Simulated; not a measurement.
# Hf2Rh: a trial structure relaxed

Aim: relax Hf2Rh from this start, structure listed in a database for this formula (Fd-3m, No. 227), and see where it ends.

Program: an electronic-structure code. Level of theory: DFT PBE, scalar-relativistic, plane waves, PAW. These are calculated values, not measurements.

## Step 1: The structure to begin with

It takes space group Fd-3m (No. 227, cubic). The conventional cell has a = 12.280 Å, b = 12.280 Å, c = 12.280 Å, α = 90.00°, β = 90.00°, γ = 90.00°. Hf (site symmetry -3m) has 6 Rh at 2.77 Å and 6 Hf at 3.18 Å as nearest neighbours. Hf (site symmetry 2mm) has 2 Rh at 2.69 Å as nearest neighbours. Around Rh (site symmetry 3m) lie 6 Hf at 2.69 to 2.77 Å.

Coordinates:

```cif
data_structure
_symmetry_space_group_name_H-M 'P 1'
_symmetry_Int_Tables_number 1
_cell_length_a 8.6834
_cell_length_b 8.6834
_cell_length_c 8.6834
_cell_angle_alpha 60.000
_cell_angle_beta 60.000
_cell_angle_gamma 60.000
_cell_volume 462.98
loop_
_atom_site_label
_atom_site_type_symbol
_atom_site_fract_x
_atom_site_fract_y
_atom_site_fract_z
_atom_site_occupancy
Hf1 Hf 0.12500 0.62500 0.62500 1
Hf2 Hf 0.62500 0.12500 0.62500 1
Hf3 Hf 0.62500 0.62500 0.12500 1
Hf4 Hf 0.62500 0.62500 0.62500 1
Hf5 Hf 0.81380 0.81380 0.18620 1
Hf6 Hf 0.18620 0.18620 0.81380 1
Hf7 Hf 0.81380 0.18620 0.81380 1
Hf8 Hf 0.18620 0.81380 0.18620 1
Hf9 Hf 0.18620 0.81380 0.81380 1
Hf10 Hf 0.81380 0.18620 0.18620 1
Hf11 Hf 0.43620 0.43620 0.06380 1
Hf12 Hf 0.06380 0.06380 0.43620 1
Hf13 Hf 0.43620 0.06380 0.43620 1
Hf14 Hf 0.06380 0.43620 0.06380 1
Hf15 Hf 0.06380 0.43620 0.43620 1
Hf16 Hf 0.43620 0.06380 0.06380 1
Rh1 Rh 0.79038 0.40321 0.40321 1
Rh2 Rh 0.40321 0.79038 0.40321 1
Rh3 Rh 0.40321 0.40321 0.79038 1
Rh4 Rh 0.40321 0.40321 0.40321 1
Rh5 Rh 0.45962 0.84679 0.84679 1
Rh6 Rh 0.84679 0.45962 0.84679 1
Rh7 Rh 0.84679 0.84679 0.45962 1
Rh8 Rh 0.84679 0.84679 0.84679 1
```

## Step 2: A first look at the start

input.yaml reads:

```yaml
crystal:
  lattice:
    - [0.0, 6.14010707, 6.14010707]
    - [6.14010707, 0.0, 6.14010707]
    - [6.14010707, 6.14010707, 0.0]
  atoms:
    - { symbol: Hf, position: [0.125, 0.625, 0.625] }
    - { symbol: Hf, position: [0.625, 0.125, 0.625] }
    - { symbol: Hf, position: [0.625, 0.625, 0.125] }
    - { symbol: Hf, position: [0.625, 0.625, 0.625] }
    - { symbol: Hf, position: [0.81379732, 0.81379732, 0.18620268] }
    - { symbol: Hf, position: [0.18620268, 0.18620268, 0.81379732] }
    - { symbol: Hf, position: [0.81379732, 0.18620268, 0.81379732] }
    - { symbol: Hf, position: [0.18620268, 0.81379732, 0.18620268] }
    - { symbol: Hf, position: [0.18620268, 0.81379732, 0.81379732] }
    - { symbol: Hf, position: [0.81379732, 0.18620268, 0.18620268] }
    - { symbol: Hf, position: [0.43620268, 0.43620268, 0.06379733] }
    - { symbol: Hf, position: [0.06379732, 0.06379732, 0.43620268] }
    - { symbol: Hf, position: [0.43620268, 0.06379733, 0.43620268] }
    - { symbol: Hf, position: [0.06379732, 0.43620268, 0.06379732] }
    - { symbol: Hf, position: [0.06379733, 0.43620268, 0.43620268] }
    - { symbol: Hf, position: [0.43620268, 0.06379732, 0.06379732] }
    - { symbol: Rh, position: [0.7903791, 0.40320697, 0.40320697] }
    - { symbol: Rh, position: [0.40320697, 0.7903791, 0.40320697] }
    - { symbol: Rh, position: [0.40320697, 0.40320697, 0.7903791] }
    - { symbol: Rh, position: [0.40320697, 0.40320697, 0.40320697] }
    - { symbol: Rh, position: [0.4596209, 0.84679303, 0.84679303] }
    - { symbol: Rh, position: [0.84679303, 0.4596209, 0.84679303] }
    - { symbol: Rh, position: [0.84679303, 0.84679303, 0.4596209] }
    - { symbol: Rh, position: [0.84679303, 0.84679303, 0.84679303] }
basis:
  ecutwfc: 420
kpoints:
  mp_grid: { grid: [4, 4, 4] }
hamiltonian:
  xc: pbe
scf:
  occupations: { method: gaussian, width: 0.1 }
  lower_state_search: "off"
output:
  forces: true
  stress: true
  eigenvalues: true
```

The run is started by

```sh
> dft run input.yaml --threads 4 --pin off --max-ram 10240MiB --backend cpu --events-out ev --progress --plain --runs-dir out
```

Log, shortened:

```text
[...]
SCF converged after 10 iterations
Free energy (F): -302779.061039 eV
[...]
E sigma→0 (E₀):  -302779.005872 eV
Entropy (-TS):   -0.110334 eV (-4.597 meV/atom)
Fermi energy:    20.796259 eV
[...]
--- Forces (eV/Å), atoms counted from 1 ---
  atom   1  Hf     0.00000000    -0.00000000     0.00000000
  atom   2  Hf     0.00000000    -0.00000000    -0.00000000
  atom   3  Hf     0.00000000    -0.00000000     0.00000000
  atom   4  Hf     0.00000000    -0.00000000    -0.00000000
  atom   5  Hf    -0.00000000    -0.00000000     0.02378864
  atom   6  Hf    -0.00000000     0.00000000    -0.02378864
  atom   7  Hf    -0.00000000     0.02378864    -0.00000000
  atom   8  Hf     0.00000000    -0.02378864    -0.00000000
[...]
--- Stress (GPa, compression-positive) ---
        3.297694       0.000000       0.000000
        0.000000       3.297694      -0.000000
       -0.000000       0.000000       3.297694
  P = ⅓ Tr σ = 3.2977 GPa (32.977 kbar)
--- Band table (eV; the first three rows and the last of 8) ---
[...]
```

Run time: 15 s. Hardware: 4 threads of Intel Xeon 6975P-C (Granite Rapids), shared host; peak memory 3.3 GiB.

From the probe: pressure 3.3 GPa, largest force 0.17 eV/Å, gap on this mesh none (metal). The gap decides the next run's mesh: 6×6×6 points.

## Step 3: Full relaxation

input.yaml: that of step 2 with these lines changed.

```diff
@@ -33,3 +33,3 @@
 kpoints:
-  mp_grid: { grid: [4, 4, 4] }
+  mp_grid: { grid: [6, 6, 6] }
 hamiltonian:
@@ -38,3 +38,2 @@
   occupations: { method: gaussian, width: 0.1 }
-  lower_state_search: "off"
 output:
@@ -43 +42,6 @@
   eigenvalues: true
+relax:
+  adjacent_minimum: "off"
+  f_tol: 0.01
+  max_steps: 80
+  cell: { stress_tol: 0.05 }
```

The run is started by

```sh
> dft run input.yaml --threads 4 --pin off --max-ram 10240MiB --backend cpu --events-out ev --progress --plain --runs-dir out
```

Log:

```text
Warning: RAYON_NUM_THREADS=4 ignored (pool sized by the plan → 4); use --threads N
Engine: dft, x86_64-unknown-linux-gnu
Pseudopotentials: kind: paw
Pseudopotential: Hf, paw, valence charge 26, recommended cutoff 420 eV (normal), Hf.paw
Pseudopotential: Rh, paw, valence charge 17, recommended cutoff 420 eV (normal), Rh.paw
Functional definition: PBE
  parameter kappa = 0.804
  parameter beta = 0.06672455060314922
  exchange = pbe_x(kappa = kappa, mu = beta*pi^2/3)
  correlation = pbe_c(beta = beta)
Crystal: 24 atoms, lattice volume = 462.975 Å³
Basis set: ecut = 420 eV, 9185 PW (Γ), exchange–correlation on 120×120×120 points (8 copies of the dense FFT grid, shifted against one another)
Bands: 332, of which v1, the nominal top of the filled ones, is band 276 counted from 1 (275 counted from 0)
Symmetry: 48 space group operations
Space group: Fd-3m (ITA 227), of the structure as read, at distance tolerance 7.7e-5 Å
k-points: 16 of 216
Non-local potential: Hf, projectors of the file, l = 0: 3, l = 1: 2, l = 2: 2, l = 3: 3
Non-local potential: Rh, projectors of the file, l = 0: 3, l = 1: 2, l = 2: 2, l = 3: 1
PAW form: soft (Blöchl's): semilocal exchange-correlation on the pseudo side does not see the compensation charge
PAW one-centre angular grid: Hf, 590 points (default); XC on 64 Gauss nodes
PAW one-centre angular grid: Rh, 590 points (default); XC on 64 Gauss nodes
Initial density: superposition of atomic densities (neutral atoms: chi_scale 0, normalization atom), corrected by the library's trained network
Initial wavefunctions: pseudopotential atomic-orbital guess
Functional: x = pbe(κ = 0.804, μ = 0.2195149727645171), c = pbe(β = 0.06672455060314922)
SCF iter   1: F=—  HF=-302779.112870 eV  |F-HF|=—  |Δ(HF+E_count)|=         —  Δρ=7.59e-3  dr2=2.80e-1  ethr=1.77e-3  ⟨swp⟩=5.0  Hψ=15400  notcnv=0  defer=156
preconditioner: auto → Kerker (q_TF=auto, 2.809 Å⁻¹)  [metal: Δε(μ)=0.011 eV  Ē_g=15.681 eV  σ=0.100 eV  W_gap=0.06  n_scr=168 (ndim 8)  ℏωp=36.9 eV  f_vac=0.000  D(μ)=24.41/eV (n_scr^D=258)]
SCF iter   2: F=—  HF=-302779.084153 eV  |F-HF|=—  |Δ(HF+E_count)|=   2.87e-2  Δρ=4.25e-3  dr2=1.06e-1  ethr=5.07e-5  ⟨swp⟩=2.0  Hψ=6216  notcnv=0  defer=233
SCF iter   3: F=—  HF=-302779.062268 eV  |F-HF|=—  |Δ(HF+E_count)|=   2.19e-2  Δρ=1.08e-3  dr2=8.76e-3  ethr=1.92e-5  ⟨swp⟩=2.0  Hψ=5712  notcnv=0  defer=233
SCF iter   4: F=—  HF=-302779.061104 eV  |F-HF|=—  |Δ(HF+E_count)|=   1.16e-3  Δρ=3.92e-4  dr2=7.52e-4  ethr=1.59e-6  ⟨swp⟩=2.0  Hψ=8727  notcnv=0  defer=233
SCF iter   5: F=—  HF=-302779.060488 eV  |F-HF|=—  |Δ(HF+E_count)|=   6.15e-4  Δρ=1.91e-4  dr2=1.66e-4  ethr=1.36e-7  ⟨swp⟩=3.0  Hψ=9354  notcnv=0  defer=233
SCF iter   6: F=—  HF=-302779.060425 eV  |F-HF|=—  |Δ(HF+E_count)|=   6.31e-5  Δρ=1.03e-4  dr2=4.39e-5  ethr=3.01e-8  ⟨swp⟩=2.1  Hψ=8834  notcnv=0  defer=233
SCF iter   7: F=—  HF=-302779.061448 eV  |F-HF|=—  |Δ(HF+E_count)|=   1.02e-3  Δρ=2.65e-5  dr2=3.80e-6  ethr=7.95e-9  ⟨swp⟩=2.0  Hψ=7100  notcnv=0  defer=237
SCF iter   8: F=—  HF=-302779.061448 eV  |F-HF|=—  |Δ(HF+E_count)|=   6.70e-7  Δρ=8.50e-6  dr2=5.05e-7  ethr=6.89e-10  ⟨swp⟩=2.2  Hψ=9048  notcnv=0  defer=237
SCF iter   9: F=—  HF=-302779.061448 eV  |F-HF|=—  |Δ(HF+E_count)|=   1.90e-8  Δρ=5.96e-6  dr2=1.03e-7  ethr=1.81e-11  ⟨swp⟩=11.6  Hψ=30463  notcnv=0
SCF iter  10: F=-302779.061448 eV  HF=-302779.061448 eV  |F-HF|=2.21e-9  |Δ(HF+E_count)|=   1.74e-7  Δρ=2.05e-6  dr2=1.06e-8  ethr=1.81e-11  ⟨swp⟩=5.6  Hψ=18313  notcnv=0
SCF 1 converged in 10 iterations: F = -302779.061448 eV  dr2 = 1.06e-8
relax step   1: F+E_penalty+E_count = -302779.06144751 eV  Δ(F+E_penalty+E_count) = +0.000e0 eV  max|allowed force component| = 9.660e-2 eV/Å  Δτ_max = 0.0000 Å  P = +3.290 GPa  Ω = 462.975 Å³  (10 SCF iters, dr2 threshold 1.00e-7 eV, accepted)
[... 17 lines left out ...]
relax step   2: F+E_penalty+E_count = -302778.40025072 eV  Δ(F+E_penalty+E_count) = +6.612e-1 eV  max|allowed force component| = 1.825e-1 eV/Å  Δτ_max = 0.0178 Å  P = -7.715 GPa  Ω = 501.637 Å³  energy of the carried Pulay correction = -1.613e-2 eV  (10 SCF iters, dr2 threshold 2.40e-6 eV, rejected (line search))
[... 18 lines left out ...]
relax step   3: F+E_penalty+E_count = -302779.15454501 eV  Δ(F+E_penalty+E_count) = -9.310e-2 eV  max|allowed force component| = 3.020e-2 eV/Å  Δτ_max = 0.0014 Å  P = -0.273 GPa  Ω = 473.735 Å³  energy of the carried Pulay correction = -4.622e-3 eV  (13 SCF iters, accepted)
[... 13 lines left out ...]
relax step   4: F+E_penalty+E_count = -302779.15712143 eV  Δ(F+E_penalty+E_count) = -2.576e-3 eV  max|allowed force component| = 1.959e-2 eV/Å  Δτ_max = 0.0037 Å  P = -0.003 GPa  Ω = 472.698 Å³  energy of the carried Pulay correction = -4.181e-3 eV  (8 SCF iters, dr2 threshold 1.86e-7 eV, accepted)
[... 12 lines left out ...]
relax step   5: F+E_penalty+E_count = -302779.15786369 eV  Δ(F+E_penalty+E_count) = -7.423e-4 eV  max|allowed force component| = 9.685e-3 eV/Å  Δτ_max = 0.0027 Å  P = +0.046 GPa  Ω = 472.430 Å³  energy of the carried Pulay correction = -4.067e-3 eV  (8 SCF iters, dr2 threshold 2.40e-8 eV, accepted)
[... 11 lines left out ...]
relax step   6: F+E_penalty+E_count = -302779.16180892 eV  Δ(F+E_penalty+E_count) = -3.945e-3 eV  max|allowed force component| = 9.564e-3 eV/Å  Δτ_max = 0.0000 Å  P = +0.043 GPa  Ω = 472.430 Å³  stress off target by 4.30e-2 GPa  SCF on the basis re-selected at this cell (its energy is not comparable with the rows above)  (7 SCF iters)
basis re-selected at this cell: Δ(F+E_penalty+E_count) = -3.945e-3 eV, ΔP = -0.003 GPa vs the last step (what re-selecting the basis moved, of the pressure what is left beyond the Pulay correction that the steps carried, after the strain that the cell walked since its last selection, with what the two solves' SCF thresholds leave and, on support functions, any second-order correction that the steps lacked; it is no measure of the basis error at this ecutwfc). This SCF's stress stands 4.30e-2 GPa from its target on what of the cell is left free (relax.cell.stress_tol is 5.00e-2 GPa) and its largest allowed force component is 9.56e-3 eV/Å (relax.f_tol is 1.00e-2 eV/Å): within both
SCF converged after 7 iterations
Free energy (F): -302779.161809 eV
Harris-Foulkes:  -302779.161809 eV  (|F-HF|=5.82e-11)
Internal energy: -302779.040761 eV  (E = F + TS)
E sigma→0 (E₀):  -302779.101285 eV
Entropy (-TS):   -0.121048 eV (-5.044 meV/atom)
Fermi energy:    20.322839 eV
--- Per-component energies (eV) ---
  E_band       = -295.011100
  E_kinetic    = 11357.411920
  E_local      = -94901.682975  (includes V_loc(G=0)·N_el)
  E_nonlocal   = -17073.029704
  E_hartree    = 43113.285051
  E_xc         = -6578.656004
  E_vxc        = -6489.496046  (∫ρ·V_xc dr)
  E_paw        = -139539.068238  (= ΣΔE_a)
  E_vpaw       = 20585.207263  (= ΣTr[D̂ρ^β])
  E_aug_tail   = 0.006924  (compensation charges beyond the density's cutoff)
  E_ewald      = -99157.307735
  E_smearing   = -0.121048  (= −TS)
  E_closure    = -0.000000  (closes the sum)
  Σ components = -302779.161809   (vs F -302779.161809, Δ=0.00e0)
--- Forces (eV/Å), atoms counted from 1 ---
  atom   1  Hf     0.00000000    -0.00000000    -0.00000000
  atom   2  Hf     0.00000000     0.00000000     0.00000000
  atom   3  Hf     0.00000000     0.00000000     0.00000000
  atom   4  Hf     0.00000000    -0.00000000     0.00000000
  atom   5  Hf     0.00000000     0.00000000    -0.00657891
  atom   6  Hf     0.00000000     0.00000000     0.00657891
  atom   7  Hf     0.00000000    -0.00657891     0.00000000
  atom   8  Hf     0.00000000     0.00657891     0.00000000
  atom   9  Hf    -0.00657891    -0.00000000    -0.00000000
  atom  10  Hf     0.00657891    -0.00000000    -0.00000000
  atom  11  Hf    -0.00000000    -0.00000000     0.00657891
  atom  12  Hf    -0.00000000    -0.00000000    -0.00657891
  atom  13  Hf    -0.00000000     0.00657891    -0.00000000
  atom  14  Hf    -0.00000000    -0.00657891    -0.00000000
  atom  15  Hf     0.00657891     0.00000000     0.00000000
  atom  16  Hf    -0.00657891     0.00000000     0.00000000
  atom  17  Rh     0.00956420    -0.00956420    -0.00956420
  atom  18  Rh    -0.00956420     0.00956420    -0.00956420
  atom  19  Rh    -0.00956420    -0.00956420     0.00956420
  atom  20  Rh     0.00956420     0.00956420     0.00956420
  atom  21  Rh    -0.00956420     0.00956420     0.00956420
  atom  22  Rh     0.00956420    -0.00956420     0.00956420
  atom  23  Rh     0.00956420     0.00956420    -0.00956420
  atom  24  Rh    -0.00956420    -0.00956420    -0.00956420
  max |Σ_I F_I| component: 1.91e-17 eV/Å
--- Stress (GPa, compression-positive) ---
        0.043044      -0.000000      -0.000000
       -0.000000       0.043044      -0.000000
       -0.000000      -0.000000       0.043044
  P = ⅓ Tr σ = 0.0430 GPa (0.430 kbar)
--- Band table (eV; the first three rows and the last of 16) ---
  k-point 0: bands = ["-58.2505", "-58.2504", "-58.2489", "-58.2489", "-58.2489", "-58.2489", "-58.2489", "-58.2489", "-41.8767", "-41.8516", "-41.8500", "-41.8500", "-41.8500", "-41.8496", "-41.8496", "-41.8496", "-41.8488", "-41.8488", "-41.8365", "-41.8365", "-41.5689", "-41.5689", "-41.5689", "-41.5683", "-26.1958", "-26.1939", "-26.1767", "-26.1767", "-26.1767", "-26.1759", "-26.1759", "-26.1759", "-26.1453", "-26.1453", "-26.1436", "-26.1436", "-26.1431", "-26.1431", "-26.1431", "-26.1414", "-26.1414", "-26.1414", "-26.1377", "-26.1377", "-26.1377", "-26.1364", "-26.1364", "-26.1364", "-10.7314", "-10.7217", "-10.7217", "-10.7217", "-10.7017", "-10.6746", "-10.6746", "-10.6746", "-10.6481", "-10.6481", "-10.6481", "-10.6220", "-10.6220", "-10.6220", "-10.5490", "-10.5490", "-10.5312", "-10.5312", "-10.5312", "-10.4651", "-10.4651", "-10.4651", "-10.4349", "-10.4349", "-10.4203", "-10.4203", "-10.4203", "-10.3972", "-10.3972", "-10.3972", "-10.3839", "-10.3839", "-10.3839", "-10.3517", "-10.3517", "-10.3517", "-10.2772", "-10.2665", "-10.2665", "-10.2665", "-10.1633", "-10.1633", "-10.1627", "-10.1627", "-10.1627", "-10.1617", "-10.1617", "-10.1617", "8.1469", "8.1469", "8.1469", "8.1473", "8.1502", "8.1504", "8.1504", "8.1504", "8.1559", "8.1559", "8.1559", "8.1611", "8.1611", "8.1611", "8.1625", "8.1625", "8.1625", "8.1660", "8.1660", "8.1669", "8.1669", "8.1686", "8.1686", "8.1686", "8.1731", "8.1731", "8.1769", "8.1769", "8.1769", "8.1771", "8.1771", "8.1771", "8.1773", "8.1773", "8.1773", "8.1828", "8.1828", "8.1843", "8.1843", "8.1843", "8.1880", "8.1880", "8.1880", "8.1903", "8.1915", "8.1923", "8.1923", "8.1923", "8.1931", "8.2009", "8.2009", "8.2009", "8.2021", "8.2021", "8.2021", "8.2121", "8.2121", "8.2121", "8.2152", "8.2155", "8.2155", "8.2155", "8.2171", "8.2171", "8.2171", "8.2172", "8.2172", "8.2172", "8.2192", "8.2192", "8.2195", "8.2195", "8.2195", "8.2196", "8.2196", "8.2210", "8.2210", "8.2210", "8.2262", "8.2262", "8.2262", "8.2264", "8.2264", "8.2264", "8.4501", "8.4543", "8.4543", "8.4543", "8.4635", "8.4635", "8.4667", "8.4667", "8.4667", "8.4683", "8.4683", "8.4683", "8.4782", "8.4782", "8.4782", "8.4786", "8.4786", "8.4800", "8.4812", "8.4812", "8.4812", "8.4835", "8.4835", "8.4835", "8.4844", "8.4863", "8.4863", "8.4863", "12.8068", "15.6729", "15.6729", "15.6729", "15.7304", "15.7304", "15.7304", "15.8869", "16.0209", "16.0209", "16.0209", "16.0301", "16.0301", "16.1205", "16.1205", "16.1741", "16.6135", "16.6173", "16.6173", "16.6173", "16.6883", "16.8229", "16.8229", "17.1245", "17.1245", "17.1245", "17.1568", "17.1568", "17.2229", "17.2229", "17.2229", "17.2443", "17.2443", "17.2443", "17.4455", "17.4455", "17.4455", "17.6298", "17.6298", "17.6298", "18.1589", "18.2094", "18.2094", "18.2094", "18.2108", "18.2108", "18.2108", "18.2461", "18.2461", "18.2461", "18.2923", "18.2923", "18.2923", "18.4050", "18.7995", "18.7995", "19.0050", "19.0050", "19.0050", "19.2280", "19.2280", "19.4962", "19.4962", "19.4962", "19.6732", "20.5976", "20.5976", "20.5976", "20.6682", "20.6682", "20.6682", "20.8240", "20.9306", "20.9306", "21.2667", "21.2667", "21.2667", "21.3869", "21.3869", "21.3869", "21.4559", "21.4559", "21.4559", "21.4906", "21.4906", "21.5478", "21.5478", "21.5478", "21.6291", "21.6291", "21.6291", "21.8427", "21.9046", "21.9046", "21.9046", "22.1489", "22.1489", "22.1489", "22.3845", "22.3845", "22.3845", "22.7861", "22.7861", "23.8239", "23.8239", "23.8239", "23.8844", "23.9701", "23.9701", "23.9701", "24.2987", "24.2987", "24.2987", "24.5725", "24.5725", "24.5725", "24.8464", "24.8464", "24.8531", "25.4676", "25.4676", "25.4676", "25.5877", "25.5877"]
[... 3 lines left out ...]
--- Relaxed structure (5 steps of the walk, 4 accepted, 1 SCFs on fresh bases) ---
  F+E_penalty+E_count = -302779.16180892 eV   max|allowed force component| = 9.564e-3 eV/Å   (the final SCF, on the basis selected at the relaxed cell)
  cell:  # Å, volume = 472.4297 Å³
    - [-1.5923037602798727e-35, 6.181621130413748, 6.181621130413748]
    - [6.181621130413748, 2.8661467685037687e-34, 6.181621130413748]
    - [6.181621130413748, 6.181621130413748, 4.028528513508076e-34]
  atoms:
    - { symbol: Hf, position: [0.12499999999999989, 0.625, 0.625] }
    - { symbol: Hf, position: [0.625, 0.12499999999999989, 0.625] }
    - { symbol: Hf, position: [0.625, 0.625, 0.12499999999999989] }
    - { symbol: Hf, position: [0.625, 0.625, 0.625] }
    - { symbol: Hf, position: [0.8139024306035256, 0.8139024306035256, 0.18609756939647415] }
    - { symbol: Hf, position: [0.18609756939647432, 0.18609756939647432, 0.8139024306035254] }
    - { symbol: Hf, position: [0.8139024306035256, 0.18609756939647415, 0.8139024306035255] }
    - { symbol: Hf, position: [0.18609756939647432, 0.8139024306035254, 0.18609756939647426] }
    - { symbol: Hf, position: [0.18609756939647415, 0.8139024306035256, 0.8139024306035255] }
    - { symbol: Hf, position: [0.8139024306035254, 0.18609756939647432, 0.18609756939647426] }
    - { symbol: Hf, position: [0.4360975693964743, 0.4360975693964743, 0.06390243060352552] }
    - { symbol: Hf, position: [0.06390243060352561, 0.06390243060352561, 0.4360975693964742] }
    - { symbol: Hf, position: [0.4360975693964743, 0.06390243060352552, 0.43609756939647437] }
    - { symbol: Hf, position: [0.0639024306035256, 0.43609756939647426, 0.0639024306035256] }
    - { symbol: Hf, position: [0.06390243060352552, 0.4360975693964743, 0.43609756939647437] }
    - { symbol: Hf, position: [0.43609756939647426, 0.0639024306035256, 0.0639024306035256] }
    - { symbol: Rh, position: [0.7896860873811737, 0.40343797087294203, 0.4034379708729421] }
    - { symbol: Rh, position: [0.40343797087294203, 0.7896860873811737, 0.4034379708729421] }
    - { symbol: Rh, position: [0.40343797087294203, 0.40343797087294203, 0.7896860873811737] }
    - { symbol: Rh, position: [0.40343797087294203, 0.40343797087294203, 0.40343797087294203] }
    - { symbol: Rh, position: [0.4603139126188265, 0.8465620291270577, 0.8465620291270577] }
    - { symbol: Rh, position: [0.8465620291270577, 0.4603139126188265, 0.8465620291270577] }
    - { symbol: Rh, position: [0.8465620291270577, 0.8465620291270577, 0.4603139126188265] }
    - { symbol: Rh, position: [0.8465620291270577, 0.8465620291270577, 0.8465620291270577] }
```

Wall time 3.4 min (4 threads of Intel Xeon 6975P-C (Granite Rapids), shared host); peak memory 4 GiB.

Step by step:

| step | energy from step 1 (eV/cell) | largest force component (eV/Å) | pressure (GPa) | volume (Å³) |
| --- | --- | --- | --- | --- |
| 1 | 0.0000 | 0.0966 | 3.29 | 462.98 |
| 2 | 0.6612 | 0.1825 | -7.71 | 501.64 |
| 3 | -0.0931 | 0.0302 | -0.27 | 473.73 |
| 4 | -0.0957 | 0.0196 | 0.00 | 472.70 |
| 5 | -0.0964 | 0.0097 | 0.05 | 472.43 |
| 6 | -0.1004 | 0.0096 | 0.04 | 472.43 |

Step 1 is the start. Step 6 repeats the geometry before it on a plane-wave basis chosen anew for that cell, so its energy need not be comparable with the rows above. Step 2 was tried and not accepted.

|  | before | after | change |
| --- | --- | --- | --- |
| a (Å) | 8.683 | 8.742 | +0.7 % |
| b (Å) | 8.683 | 8.742 | +0.7 % |
| c (Å) | 8.683 | 8.742 | +0.7 % |
| volume (Å³/atom) | 19.29 | 19.68 | +2.0 % |
| shortest distance (Å) | 2.691 | 2.713 | +0.8 % |
| space group (0.01 Å) | Fd-3m | Fd-3m | same |

The run keeps the 48 symmetry operations of the start, so it could not have lowered the symmetry.

(Part 1 of 2 ends here.)
